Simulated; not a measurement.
**MoS₂: a line through a two-coordinate scan**

One line of a two-coordinate grid on MoS₂ (R3m, No. 160; 9 atoms in the cell): opening across the cut is varied, at slide along a1 − a2 (3.153 Å) = 0.167.

Program: an electronic-structure code. Level of theory: DFT PBE+D3(BJ), scalar-relativistic, plane waves, PAW. These are calculated values, not measurements.

4 further runs of the same task are left out: 1 that didn't finish, 3 set aside as unsound or not needed. Runs told in other sessions of the task aren't counted.

## (1) The structure to begin with

It takes space group R3m (No. 160, trigonal). The conventional cell has a = 3.153 Å, b = 3.153 Å, c = 17.994 Å, α = 90.00°, β = 90.00°, γ = 120.00°. Mo (site symmetry 3m) has 6 S at 2.40 Å in its first shell of neighbours. Around S (site symmetry 3m) lie 3 Mo at 2.40 Å.

Coordinates:

```xyz
3
Lattice="1.5766 0.9102 5.9979 -1.5766 0.9102 5.9979 0.0000 -1.8205 5.9979" Properties=species:S:1:pos:R:3 pbc="T T T"
Mo    0.0000    0.0000    0.0003
S     0.0000    0.0000   13.5589
S     0.0000    0.0000   10.4318
```

It is the result of an earlier relaxation at this level (volume 17.21 Å³/atom; gap on the mesh: 0.79 eV).

## (2) What is varied

Rigid slide and opening across a plane, one cut a cell; the plane is (0 0 −1) of the conventional cell, and the faces at the cut hold S and S.

- slide along a1 − a2 (3.153 Å): 6 values from 0.000 to 0.833, periodic
- opening across the cut: 5 values from −0.25 to 2.20 Å

Nothing else is relaxed (rigid halves). Energies count from the perfect crystal. Points are written as (first, second).

## (3) Point (0.167, −0.25 Å)

The input, input.yaml:

```yaml
crystal:
  lattice:
    - [-1.5765748091, -2.7307076713, 0.0]
    - [1.5765748091, -2.7307076713, 0.0]
    - [-0.5255249364, 0.0, 17.7436700547]
  atoms:
    - { symbol: Mo, position: [0.8591485051, 1.1408514949, 0.8451089693] }
    - { symbol: Mo, position: [0.3051584531, 0.3615082136, 0.1690492816] }
    - { symbol: Mo, position: [0.5821534791, 0.7511798542, 0.5070791254] }
    - { symbol: S, position: [0.9008073658, 1.0991926342, 0.5951558049] }
    - { symbol: S, position: [0.1778023919, 0.4888642748, 0.9331856488] }
    - { symbol: S, position: [0.6238123398, 0.7095209935, 0.257125961] }
    - { symbol: S, position: [0.9301806219, 1.0698193781, 0.4189162685] }
    - { symbol: S, position: [0.2071756479, 0.4594910187, 0.7569461124] }
    - { symbol: S, position: [0.6531855959, 0.6801477374, 0.0808864246] }
basis:
  ecutwfc: 420
kpoints:
  mp_grid: { grid: [10, 10, 2] }
hamiltonian:
  xc: pbe
  pseudopotentials: { kind: paw, paw: { folder: soft_1 } }
  dispersion: d3bj
scf:
  occupations: { method: gaussian, width: 0.05 }
output:
  forces: true
  stress: true
  eigenvalues: true
  write_density: true
  write_potential: true
  elf: true
  volumetric_format: npy
```

Run with:

```sh
$ dft run input.yaml --threads 2 --pin off --max-ram 4096MiB --backend cpu --events-out ev --progress --plain --runs-dir out
```

Output, cut to the lines that bear on the results:

```text
Warning: RAYON_NUM_THREADS=2 ignored (pool sized by the plan → 2); use --threads N
[...]
Pseudopotentials: kind: paw
Pseudopotential: Mo, paw, valence charge 14, recommended cutoff 420 eV (normal), <dir>
Pseudopotential: S, paw, valence charge 6, recommended cutoff 420 eV (normal), <dir>
Functional definition: PBE
[...]
Crystal: 9 atoms, lattice volume = 152.779 Å³
Basis set: ecut = 420 eV, 2941 PW (Γ), exchange–correlation on 48×48×240 points (8 copies of the dense FFT grid, shifted against one another)
Bands: 48, of which v1, the nominal top of the filled ones, is band 39 counted from 1 (38 counted from 0)
Symmetry: 1 space group operations
Space group: P1 (ITA 1), of the structure as read, at distance tolerance 5.3e-5 Å
k-points: 104 of 200 (time reversal used)
[...]
SCF iter   1: F=—  HF=-20294.421458 eV  |F-HF|=—  |Δ(HF+E_count)|=         —  Δρ=6.18e-2  dr2=7.31e0  ethr=3.10e-3  ⟨swp⟩=10.3  Hψ=24591  notcnv=0
[...]
SCF iter   8: F=-20292.181667 eV  HF=-20292.181667 eV  |F-HF|=4.27e-8  |Δ(HF+E_count)|=   2.12e-6  Δρ=4.31e-6  dr2=3.13e-8  ethr=1.28e-10  ⟨swp⟩=19.0  Hψ=44248  notcnv=0
[...]
SCF converged after 8 iterations
Free energy (F): -20292.181667 eV
[...]
E sigma→0 (E₀):  -20292.181667 eV
Fermi energy:    12.317873 eV
[...]
--- Forces (eV/Å), atoms counted from 1 ---
  atom   1  Mo    -0.02038051    -0.01519705    -0.02905529
  atom   2  Mo     0.03725211     0.01409259     0.04220833
  atom   3  Mo     0.00017271     0.00003311    -0.00112766
  atom   4  S     -0.00012605     0.00007776     0.00050232
  atom   5  S     -0.15746260    -0.10009061    -0.29490058
  atom   6  S     -0.01234885     0.00114818    -0.00232539
  atom   7  S     -0.00005864    -0.00000295     0.00058801
  atom   8  S     -0.00947183     0.00238512    -0.00083026
[...]
--- Stress (GPa, compression-positive) ---
        0.124996       0.267428       0.599511
        0.267428       0.205186       0.353474
        0.599511       0.353474       0.993959
  P = ⅓ Tr σ = 0.4414 GPa (4.414 kbar)
--- Band table (eV; the first three rows and the last of 104) ---
[...]
```

It took 77 s on 2 threads of Arm Neoverse N1, shared host; peak memory 0.73 GiB.

Density in a lattice plane of the grid's cell (edges 3.15 and 17.75 Å, at 0.099 of the third edge), which holds Mo and S.

Ten even steps from '0' (0.03 e/Å³) to '9' (6.79 e/Å³):
```
000000
000000
810049
100002
000000
000000
000000
110010
100001
000000
100001
100001
000000
000000
000000
001100
001200
000000
000000
000000
```
Columns run along the first of these edges and rows up along the second, over one cell in 6 and 20 even steps from the bottom left corner. Atoms in the plane (fractional): Mo at (0.86, 0.85), S at (0.90, 0.60), S at (0.93, 0.42).

ELF in the same plane.

Ten even steps from '0' (0.01) to '9' (0.92):
```
146521
235413
742265
425425
157731
014300
960079
183481
761167
213312
782286
583285
830038
015510
037730
213312
324522
125631
004520
000000
```
Columns run along the first of these edges and rows up along the second, over one cell in 6 and 20 even steps from the bottom left corner. Atoms in the plane (fractional): Mo at (0.86, 0.85), S at (0.90, 0.60), S at (0.93, 0.42).

Both are smooth fields of the valence electrons: close to the nuclei they are not physical.

The highest ELF values outside the cores: 0.95 beside S, off the lines to its neighbours, 0.9 Å from S; 0.87 on the S–Mo line, 0.8 Å from S; 0.86 in the shell around S, 0.7 Å from S.

That is 0.137 J/m² from the zero.

## (4) The run at (0.167, 0.00 Å)

The input, input.yaml:

```yaml
crystal:
  lattice:
    - [-1.5765748091, -2.7307076713, 0.0]
    - [1.5765748091, -2.7307076713, 0.0]
    - [-0.5255249364, 0.0, 17.9936700547]
  atoms:
    - { symbol: Mo, position: [0.8611054641, 1.1388945359, 0.8333672156] }
    - { symbol: Mo, position: [0.3055499085, 0.3611167582, 0.1667005489] }
    - { symbol: Mo, position: [0.5833276863, 0.750005647, 0.5000338822] }
    - { symbol: S, position: [0.902185526, 1.097814474, 0.5868868442] }
    - { symbol: S, position: [0.1799633038, 0.4867033629, 0.9202201775] }
    - { symbol: S, position: [0.6244077482, 0.7089255851, 0.2535535108] }
    - { symbol: S, position: [0.9311506766, 1.0688493234, 0.4130959402] }
    - { symbol: S, position: [0.2089284544, 0.4577382123, 0.7464292735] }
    - { symbol: S, position: [0.6533728989, 0.6799604345, 0.0797626069] }
basis:
  ecutwfc: 420
kpoints:
  mp_grid: { grid: [10, 10, 2] }
hamiltonian:
  xc: pbe
  pseudopotentials: { kind: paw, paw: { folder: soft_1 } }
  dispersion: d3bj
scf:
  occupations: { method: gaussian, width: 0.05 }
output:
  forces: true
  stress: true
  eigenvalues: true
```

Run with:

```sh
$ dft run input.yaml --threads 2 --pin off --max-ram 4096MiB --backend cpu --events-out ev --progress --plain --runs-dir out
```

Output, cut to the lines that bear on the results:

```text
Warning: RAYON_NUM_THREADS=2 ignored (pool sized by the plan → 2); use --threads N
[...]
Pseudopotentials: kind: paw
Pseudopotential: Mo, paw, valence charge 14, recommended cutoff 420 eV (normal), <dir>
Pseudopotential: S, paw, valence charge 6, recommended cutoff 420 eV (normal), <dir>
Functional definition: PBE
[...]
Crystal: 9 atoms, lattice volume = 154.931 Å³
Basis set: ecut = 420 eV, 2995 PW (Γ), exchange–correlation on 48×48×250 points (8 copies of the dense FFT grid, shifted against one another)
Bands: 48, of which v1, the nominal top of the filled ones, is band 39 counted from 1 (38 counted from 0)
Symmetry: 1 space group operations
Space group: P1 (ITA 1), of the structure as read, at distance tolerance 5.4e-5 Å
k-points: 104 of 200 (time reversal used)
[...]
SCF iter   1: F=—  HF=-20294.485580 eV  |F-HF|=—  |Δ(HF+E_count)|=         —  Δρ=6.15e-2  dr2=7.37e0  ethr=3.10e-3  ⟨swp⟩=10.2  Hψ=24625  notcnv=0
[...]
SCF iter   8: F=-20292.228207 eV  HF=-20292.228207 eV  |F-HF|=4.01e-8  |Δ(HF+E_count)|=   2.75e-6  Δρ=4.48e-6  dr2=3.35e-8  ethr=1.28e-10  ⟨swp⟩=14.0  Hψ=26691  notcnv=0
[...]
SCF converged after 8 iterations
Free energy (F): -20292.228207 eV
[...]
E sigma→0 (E₀):  -20292.228207 eV
Fermi energy:    12.023102 eV
[...]
--- Forces (eV/Å), atoms counted from 1 ---
  atom   1  Mo    -0.01236935    -0.00826134    -0.01224114
  atom   2  Mo     0.01804136     0.00782128     0.00411893
  atom   3  Mo     0.00009522     0.00001388     0.00120296
  atom   4  S     -0.00006666     0.00004572    -0.00087859
  atom   5  S     -0.07999069    -0.05099605    -0.06257878
  atom   6  S     -0.00594512     0.00050701     0.00258089
  atom   7  S     -0.00002516    -0.00000467    -0.00036393
  atom   8  S     -0.00435816     0.00126619     0.00044811
[...]
--- Stress (GPa, compression-positive) ---
       -0.000934       0.143775       0.331072
        0.143775       0.043177       0.195218
        0.331072       0.195217       0.253220
  P = ⅓ Tr σ = 0.0985 GPa (0.985 kbar)
--- Band table (eV; the first three rows and the last of 104) ---
[...]
```

Run time: 60 s. Hardware: 2 threads of Arm Neoverse N1, shared host; peak memory 0.75 GiB.

On the map this point reads 0.051 J/m².

## (5) Changing settings: hubbard.sites [{species: Mo, l: d, u_eff: 5.0}], hubbard.double_counting fll, ecutwfc left out

input.yaml, as its differences from that of step 4:

```diff
@@ -15,4 +15,2 @@
     - { symbol: S, position: [0.6533728989, 0.6799604345, 0.0797626069] }
-basis:
-  ecutwfc: 420
 kpoints:
@@ -23,2 +21,3 @@
   dispersion: d3bj
+  hubbard: { sites: [{ species: Mo, l: d, u_eff: 5.0 }], double_counting: fll }
 scf:
@@ -27,3 +26,3 @@
   forces: true
+  eigenvalues: true
   stress: true
-  eigenvalues: true
```

Run with:

```sh
$ dft run input.yaml --threads 2 --pin off --max-ram 4096MiB --backend cpu --events-out ev --progress --plain --runs-dir out
```

Output, cut to the lines that bear on the results:

```text
Warning: RAYON_NUM_THREADS=2 ignored (pool sized by the plan → 2); use --threads N
Mo: projections on atomic orbitals take those of the free atom [Ar 3d10] 4s2 4p6 4d5 5s1, of charge +0.00 (hamiltonian.pseudopotentials.projection_atoms); the dataset's partial waves leave at most 6.0e-6 of an orbital's norm unspanned inside its sphere
S: projections on atomic orbitals take those of the free atom [Ne] 3s2 3p4, of charge +0.00 (hamiltonian.pseudopotentials.projection_atoms); the dataset's partial waves leave at most 1.5e-7 of an orbital's norm unspanned inside its sphere
[...]
Pseudopotentials: kind: paw
Pseudopotential: Mo, paw, valence charge 14, recommended cutoff 420 eV (normal), <dir>
Pseudopotential: S, paw, valence charge 6, recommended cutoff 420 eV (normal), <dir>
Functional definition: PBE
[...]
Crystal: 9 atoms, lattice volume = 154.931 Å³
[...]
SCF converged after 11 iterations
Free energy (F): -20273.682346 eV
[...]
E sigma→0 (E₀):  -20273.682346 eV
Fermi energy:    11.800218 eV
[...]
--- Forces (eV/Å), atoms counted from 1 ---
  atom   1  Mo    -0.00461960    -0.00823130    -0.00862720
  atom   2  Mo     0.02188308     0.00593643     0.00586018
  atom   3  Mo     0.00005444     0.00002144     0.00405427
  atom   4  S     -0.00008353     0.00004797    -0.01823029
  atom   5  S     -0.08544949    -0.05184369    -0.08054761
  atom   6  S     -0.00879247     0.00104253    -0.01409352
  atom   7  S      0.00003124    -0.00001742     0.01412012
  atom   8  S     -0.00741744     0.00173453     0.01452448
[...]
--- Stress (GPa, compression-positive) ---
        0.196286       0.136364       0.328071
        0.136364       0.237787       0.193176
        0.328071       0.193176       0.002504
  P = ⅓ Tr σ = 0.1455 GPa (1.455 kbar)
--- Band table (eV; the first three rows and the last of 104) ---
[...]
Occupation matrices written to <dir>
```

It took 83 s on 2 threads of Arm Neoverse N1, shared host; peak memory 1.1 GiB.

```csv
run,ending,energy change,pressure (GPa),gap (eV),force (eV/Å),cycles,time
step 4,converged,0,0.1,0.77,0.12,8,60 s
variant,converged,+2.06 eV/atom (Hubbard term changed: no physical gain or loss),0.1,0.91,0.13,11,83 s
```

Changing the Hubbard U and double counting of the Hubbard term moves the energy by +2.06 eV/atom, and the gap on the mesh goes from 0.77 to 0.91 eV. The U term adds an energy of its own, so the shift says nothing about which run is better. Cost: 11 SCF cycles against 8.

(Continued in part 2 of 2.)
